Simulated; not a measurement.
# Pr3Mo: what a guessed cell relaxes into, part 2 of 4

Where does this trial cell of Pr3Mo go when cell and atoms are let free?

DFT PBE, scalar-relativistic, plane waves, PAW; 4f electrons in the core of a trivalent norm-conserving potential.

## (4) Spin check on a coarse mesh

Contents of input.yaml:

```yaml
crystal:
  lattice:
    - [4.9430661832, 0.0, 0.0]
    - [0.0, 4.9430661832, 0.0]
    - [0.0, 0.0, 4.7445013517]
  atoms:
    - { symbol: Pr, position: [0.0, 0.0, 0.0] }
    - { symbol: Pr, position: [0.5, 0.0, 0.5] }
    - { symbol: Pr, position: [0.0, 0.5, 0.5] }
    - { symbol: Mo, position: [0.5, 0.5, 0.0], spin: 1.0 }
basis:
  ecutwfc: 660
kpoints:
  mp_grid: { grid: [4, 4, 4] }
hamiltonian:
  xc: pbe
  pseudopotentials:
    kind: paw
    paw: { Pr: "pseudopotentials/pbe/nc/lanthanide_3plus/Pr.nc.paw" }
scf:
  occupations: { method: gaussian, width: 0.1 }
  lower_state_search: "off"
output:
  forces: true
  stress: true
  eigenvalues: true
  populations: true
magnetization:
  spin_polarized: true
```

The run is started by

```console
$ dft run input.yaml --threads 1 --pin off --max-ram 2560MiB --backend cpu --events-out ev --progress --plain --runs-dir out
```

Log, shortened:

```text
[...]
SCF converged after 30 iterations
Magnetization: 0.1458 μB (23.5729 up, 23.4271 down)
Absolute magnetization: 0.3593 μB (∫|ρ↑−ρ↓|, with the PAW one-centre terms)
Spin contamination: 0.0232 ħ² per cell (⟨S²⟩ above its minimum at these occupations)
[...]
       -0.142128      -0.000000      -0.000000
       -0.000000      -0.142128      -0.000000
       -0.000000      -0.000000      -0.304287
  P = ⅓ Tr σ = -0.1962 GPa (-1.962 kbar)
--- Band table (eV; the first three rows and the last of 36) ---
[...]
--- Löwdin populations: 4 sites ---
  site symbol       q [e]    m [muB]
     0     Pr     10.9748    -0.0480
     1     Pr     10.9658    -0.0357
     2     Pr     10.9658    -0.0357
     3     Mo     14.0032     0.2669
  spilling = 0.001924 (of n_electrons = 47.000000)
```

Run time: 1.8 min. Hardware: 1 thread of AMD EPYC (Zen 3), shared host; peak memory 0.55 GiB.

Site by site:

| atom | moment in the atom's sphere (μB) | Löwdin electrons |
| --- | --- | --- |
| Pr1 | -0.03 | 10.97 |
| Pr2 | -0.02 | 10.97 |
| Pr3 | -0.02 | 10.97 |
| Mo4 | 0.24 | 14.00 |

The same cell is solved with trial moments on Mo. The largest site moment that stays is 0.24 μB and the cell's total 0.15 μB. The workflow keeps spin only above 0.25 μB on a site, so the next run goes without spin.

(Continued in part 3 of 4.)
